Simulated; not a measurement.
Crystal: ThTi2O6.

```
Th Ti O
1.0
     4.91100   -1.91200    0.00000
     4.91100    1.91200    0.00000
    -3.39392    0.00000    6.16333
Th Ti O
1 2 6
Direct
  0.00000 0.00000 0.00000
  0.17800 0.17800 0.60550
  0.82200 0.82200 0.39450
  0.34000 0.34000 0.88300
  0.66000 0.66000 0.11700
  0.02600 0.02600 0.68600
  0.97400 0.97400 0.31400
  0.70200 0.70200 0.58900
  0.29800 0.29800 0.41100
```

Base run:

```yaml
Program: an electronic-structure code
Functional: LDA
Potentials_or_basis: built-in PAW
Cutoff: 420 eV
Density_cutoff: 1680 eV
k_mesh: 8 × 8 × 4
Occupations: fixed
Spin: no spin polarisation
```

Its results: band gap on the k mesh 3.10 eV, indirect (least direct gap 3.25 eV); pressure -6.0 GPa; largest force 1.415 eV/Å.

The run is repeated on the same cell with these changes: functional from LDA to r2SCAN; cutoff from 420 eV to 500 eV; density cutoff from 1680 eV to 2000 eV; level from lda to r2scan. What comes out?

Band gap on the k mesh 3.57 eV, indirect (least direct gap 3.73 eV); pressure 1.2 GPa; largest force 1.434 eV/Å.

Caveats: spin-orbit coupling is left out, which moves the levels of the heavy elements; the PAW data sets come from PBE, with cores solved anew for the run's functional, which leaves a small shift of forces and pressure; forces of over 1 eV/Å show positions far from the minimum, so gaps and moduli don't describe the material at rest.

A k mesh can miss the band edges.

Not every run made on this cell is shown here.

Wall time of the runs with 9 atoms in the input: LDA band structure, 11 s; r2SCAN band structure, 21 s. They ran on 2 threads of AMD EPYC 7R13 (Zen 3). Launch command: `dft run input.yaml --threads 2 --pin off --max-ram 20275MiB --backend cpu --events-out ev --progress --plain --runs-dir out`. The times give a sense of scale, and aren't a controlled comparison. The hosts were shared, and the program was a development build.
